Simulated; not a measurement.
# CH7GeIn: a spread of methods and bases, part 2 of 2

Gaussian basis; the settings change from run to run.

### Step 8. rPW86-PBE/def2-mTZVP

This run has charge +1, multiplicity 2, D3(BJ) with three-body dispersion.

File in.yaml:

```yaml
crystal:
  periodic: [false, false, false]
  atoms:
    - {symbol: C, position_ang: [-1.270572, 1.335354, 0.193022]}
    - {symbol: In, position_ang: [0.288860, 1.764010, 1.752549]}
    - {symbol: Ge, position_ang: [1.137473, -1.399814, -0.353612]}
    - {symbol: H, position_ang: [-0.863106, 1.385321, -0.822820]}
    - {symbol: H, position_ang: [-2.071530, 2.079961, 0.263817]}
    - {symbol: H, position_ang: [-1.727321, 0.347869, 0.323452]}
    - {symbol: H, position_ang: [1.550968, -0.387737, 0.741338]}
    - {symbol: H, position_ang: [-0.170766, -2.077488, 0.067223]}
    - {symbol: H, position_ang: [0.954220, -0.654904, -1.679459]}
    - {symbol: H, position_ang: [2.254773, -2.443870, -0.482610]}
basis:
  gaussian: {orbitals: def2-mTZVP}
total_charge: 1
magnetization: {spin_polarized: true, initial_magnetization: 1}
hamiltonian: {xc: {name: rPW86-PBE}, dispersion: d3bjatm}
output: {forces: true}
```

Run with:

```bash
$ dft run in.yaml --threads 4 --pin off --events-out ev --progress --plain --max-ram 10444MiB
```

Standard output:

```text
Functional definition: rPW86-PBE
  name "rPW86-PBE"
  cite "Murray, Lee & Langreth, J. Chem. Theory Comput. 5, 2754 (2009) doi:10.1021/ct900365q"
  cite "Perdew, Burke & Ernzerhof, Phys. Rev. Lett. 77, 3865 (1996) doi:10.1103/PhysRevLett.77.3865"
  parent pbe
  exchange = rpw86_x
  correlation = pbe_c
1199 factors; their error is unknown
mean field evaluation 1: about -62843.4384 eV, gradient 6.7e1 eV
mean field evaluation 2: about -62675.8671 eV, gradient 1.1e2 eV
mean field evaluation 4: about -62865.6112 eV, gradient 1.1e1 eV
mean field evaluation 8: about -62866.2206 eV, gradient 2.5e-1 eV
mean field evaluation 16: about -62866.1744 eV, gradient 2.3e-3 eV
mean field -62866.17444131 eV, -2310.2892984947 hartree, gradient 4.9e-5 eV, S^2 0.754415; 1 other end points of the search recorded, 0 dependent functions left out
the calculation of the forces begins
reference -62866.17456172 eV, -2310.2893029195 hartree; 33, 32 occupied and 79, 80 virtual orbitals, 1199 factors
Total energy: -62866.38977805 eV, -2310.2972119740 hartree
Atom 0 at    -1.270572     1.335354     0.193022 Å, force    -1.596035    -0.184296    -1.367229 eV/Å
Atom 1 at     0.288860     1.764010     1.752549 Å, force     0.432893    -0.148654     0.190584 eV/Å
Atom 2 at     1.137473    -1.399814    -0.353612 Å, force     0.120121    -0.701425    -0.481194 eV/Å
Atom 3 at    -0.863106     1.385321    -0.822820 Å, force     0.567328     0.117185     0.222835 eV/Å
Atom 4 at    -2.071530     2.079961     0.263817 Å, force     0.231051     0.240919     0.390996 eV/Å
Atom 5 at    -1.727321     0.347869     0.323452 Å, force     0.374088    -0.116719     0.484153 eV/Å
Atom 6 at     1.550968    -0.387737     0.741338 Å, force     0.003243     0.495644     0.408611 eV/Å
Atom 7 at    -0.170766    -2.077488     0.067223 Å, force    -0.196077     0.041144     0.146258 eV/Å
Atom 8 at     0.954220    -0.654904    -1.679459 Å, force    -0.044851     0.232483    -0.084022 eV/Å
Atom 9 at     2.254773    -2.443870    -0.482610 Å, force     0.108241     0.023719     0.089008 eV/Å
Dipole moment:    -0.387251     0.732773     0.341759 e Å
```

Run time: 7.5 s. Hardware: 4 threads of Arm Neoverse V1, shared host; peak memory 0.31 GiB.

Largest force 2.110 eV/Å, ⟨S²⟩ 0.754.

### Step 9. B2GP-PLYP/ANO-RCC-VTZP

Set apart from the defaults: multiplicity 3, the search for lower states set to full.

Changes to in.yaml since step 8:

```diff
@@ -14,6 +14,6 @@
 basis:
-  gaussian: {orbitals: def2-mTZVP}
-total_charge: 1
-magnetization: {spin_polarized: true, initial_magnetization: 1}
-hamiltonian: {xc: {name: rPW86-PBE}, dispersion: d3bjatm}
+  gaussian: {orbitals: ANO-RCC-VTZP}
+magnetization: {spin_polarized: true, initial_magnetization: 2}
+hamiltonian: {xc: {name: B2GP-PLYP}}
+scf: {lower_state_search: full}
 output: {forces: true}
```

Launched as before.

Standard output:

```text
Functional definition: B2GP-PLYP
  name "B2GP-PLYP"
  cite "Karton, Tarnopolsky, Lamère, Schatz & Martin, J. Phys. Chem. A 112, 12868 (2008) doi:10.1021/jp801805p"
  cite "Becke, Phys. Rev. A 38, 3098 (1988) doi:10.1103/PhysRevA.38.3098"
  cite "Lee, Yang & Parr, Phys. Rev. B 37, 785 (1988) doi:10.1103/PhysRevB.37.785"
  parameter a = 0.65
  parameter c = 0.36
  exchange = (1 - a)*b88_x + a*exact_x
  correlation = (1 - c)*lyp_c + c*(mp2_os + mp2_ss)
1567 factors; integrals over basis functions are off by at most 1.1e-3 eV
mean field evaluation 1: about -218236.3042 eV, gradient 2.7e1 eV
mean field evaluation 2: about -218236.3272 eV, gradient 2.7e1 eV
mean field evaluation 4: about -218240.9636 eV, gradient 3.4e0 eV
mean field evaluation 8: about -218241.0934 eV, gradient 1.8e-1 eV
mean field evaluation 16: about -218241.0945 eV, gradient 2.2e-2 eV
mean field evaluation 32: about -218241.4104 eV, gradient 7.4e-1 eV
mean field evaluation 64: about -218241.4153 eV, gradient 1.2e-3 eV
mean field evaluation 96: about -218241.0945 eV, gradient 3.3e-2 eV
mean field evaluation 128: about -218239.5425 eV, gradient 2.2e1 eV
mean field evaluation 160: about -218241.4153 eV, gradient 2.1e-2 eV
mean field -218241.41531878 eV, -8020.2240836206 hartree, gradient 1.8e-6 eV, S^2 2.018733; 7 other end points of the search recorded, 0 dependent functions left out
28 core orbitals not correlated: weight in the atoms' cores, before any rotation towards them, 1.000 or more for the frozen orbitals, at most 0.000 for the correlated occupied ones
reference -218241.41548170 eV, -8020.2240896080 hartree; 20, 18 occupied and 191, 193 virtual orbitals, 1567 factors
second order -36.07942004 eV of doubles, -0.00000000 eV of singles
the calculation of the forces begins
Total energy: -218254.40407292 eV, -8020.7014115312 hartree
Relativity: scalar
Atom 0 at    -1.270572     1.335354     0.193022 Å, force    -1.044687    -0.300152    -1.063643 eV/Å
Atom 1 at     0.288860     1.764010     1.752549 Å, force    -0.042960    -0.062395    -0.086825 eV/Å
Atom 2 at     1.137473    -1.399814    -0.353612 Å, force     0.095796    -0.037826     0.065392 eV/Å
Atom 3 at    -0.863106     1.385321    -0.822820 Å, force     0.273404     0.127229     0.479349 eV/Å
Atom 4 at    -2.071530     2.079961     0.263817 Å, force     0.415595    -0.010063     0.304184 eV/Å
Atom 5 at    -1.727321     0.347869     0.323452 Å, force     0.375000     0.246778     0.350187 eV/Å
Atom 6 at     1.550968    -0.387737     0.741338 Å, force    -0.130552    -0.236293    -0.290021 eV/Å
Atom 7 at    -0.170766    -2.077488     0.067223 Å, force     0.316021     0.177092    -0.116859 eV/Å
Atom 8 at     0.954220    -0.654904    -1.679459 Å, force     0.034457    -0.176889     0.328455 eV/Å
Atom 9 at     2.254773    -2.443870    -0.482610 Å, force    -0.292074     0.272517     0.029782 eV/Å
Dipole moment:    -0.100206    -0.141215    -0.199015 e Å
```

It took 2.4 min on 4 threads of Arm Neoverse V1, shared host; peak memory 1.5 GiB.

Largest force 1.521 eV/Å, dipole 1.27 D, ⟨S²⟩ 2.019.

### Step 10. BLYP/x2c-TZVPPall

Options: charge +1, multiplicity 2, a grid of angular degree 47, D4 dispersion, the search for lower states set to full.

Changes to in.yaml since step 9:

```diff
@@ -14,6 +14,6 @@
 basis:
-  gaussian: {orbitals: ANO-RCC-VTZP}
-magnetization: {spin_polarized: true, initial_magnetization: 2}
-hamiltonian: {xc: {name: B2GP-PLYP}}
+  gaussian: {orbitals: x2c-TZVPPall, final_grid: {core_spheres: 20, valence_spheres: 16, degree: 47}}
+total_charge: 1
+magnetization: {spin_polarized: true, initial_magnetization: 1}
+hamiltonian: {xc: {name: BLYP}, dispersion: d4}
 scf: {lower_state_search: full}
-output: {forces: true}
```

The command is unchanged.

Standard output:

```text
Functional definition: BLYP
  name "BLYP"
  cite "Becke, Phys. Rev. A 38, 3098 (1988) doi:10.1103/PhysRevA.38.3098"
  cite "Lee, Yang & Parr, Phys. Rev. B 37, 785 (1988) doi:10.1103/PhysRevB.37.785"
  parameter beta = 0.0042
  parameter a = 0.04918
  parameter b = 0.132
  parameter c = 0.2533
  parameter d = 0.349
  exchange = b88_x(beta = beta)
  correlation = lyp_c(a = a, b = b, c = c, d = d)
1526 factors; their error is unknown
mean field evaluation 1: about -218270.6398 eV, gradient 6.8e1 eV
mean field evaluation 2: about -218092.1700 eV, gradient 1.3e2 eV
mean field evaluation 4: about -218293.5465 eV, gradient 1.3e1 eV
mean field evaluation 8: about -218294.2215 eV, gradient 3.3e-1 eV
mean field evaluation 16: about -218294.2015 eV, gradient 5.1e-4 eV
mean field evaluation 32: about -218265.6592 eV, gradient 3.2e1 eV
mean field evaluation 64: about -218205.6987 eV, gradient 1.3e2 eV
mean field evaluation 96: about -218294.2160 eV, gradient 9.8e-1 eV
mean field evaluation 128: about -218294.2015 eV, gradient 5.4e-4 eV
mean field evaluation 160: about -218294.2186 eV, gradient 6.6e-1 eV
mean field evaluation 192: about -218294.2015 eV, gradient 3.1e-4 eV
mean field -218294.20154518 eV, -8022.1639416613 hartree, gradient 1.9e-5 eV, S^2 0.753982; 8 other end points of the search recorded, 0 dependent functions left out
reference -218294.20192839 eV, -8022.1639557441 hartree; 47, 46 occupied and 190, 191 virtual orbitals, 1526 factors
Total energy: -218294.58881505 eV, -8022.1781735666 hartree
Relativity: scalar
```

It took 32 s on 4 threads of Arm Neoverse V1, shared host; peak memory 0.86 GiB.

⟨S²⟩ 0.754.

### Step 11. All runs side by side

```csv
level,charge,multiplicity,geometry,functions,energy (eV),time
r2SCAN50/ANO-RCC-VTZP,0,1,relaxed,239,-218286.756,22 s
SVWN5/STO-3G,0,1,relaxed,57,-211439.177,2 s
B3LYP/def2-mTZVPP,-1,2,scaled,126,-62846.389,7 s
B97M-V/def2-SVP,-1,2,relaxed,107,-63290.348,84 s
B2GP-PLYP/def2-TZVPD,1,2,shaken,210,-62806.731,14 s
wB97M-V/def2-TZVPP,0,1,relaxed,227,-62837.248,9 s
rPW86-PBE/def2-mTZVP,1,2,relaxed,112,-62866.390,7.5 s
B2GP-PLYP/ANO-RCC-VTZP,0,3,relaxed,239,-218254.404,2.4 min
BLYP/x2c-TZVPPall,1,2,relaxed,237,-218294.589,32 s
```

### Step 12. Outcome

The summary covers parts 1 to 2.

| quantity | value |
| --- | --- |
| runs | 9 |
| quickest | SVWN5/STO-3G, 2 s |
| slowest | B2GP-PLYP/ANO-RCC-VTZP, 2.4 min |
| spread of total energies, same state and geometry | 155449.5 eV |
| dipole, same state and geometry | 0.51 to 0.60 D |

**Reading.** Run time spans a factor of 73, from SVWN5/STO-3G to B2GP-PLYP/ANO-RCC-VTZP. The jobs differ in tasks and options as well as level. Total energies at one charge and spin differ by 155450 eV between levels, so only differences within one level mean anything. Some of these runs are scalar-relativistic and others not, which shifts the totals of all-electron atoms past neon by several eV an atom and more; core potentials, where a basis has them, take the core out of the total altogether. At the PBE0-D4/def2-TZVP geometry and in the same state, the sound runs without point charges leave forces up to 2.51 eV/Å (SVWN5/STO-3G). At that geometry and state the dipole changes by 18 % between the lowest and highest value.
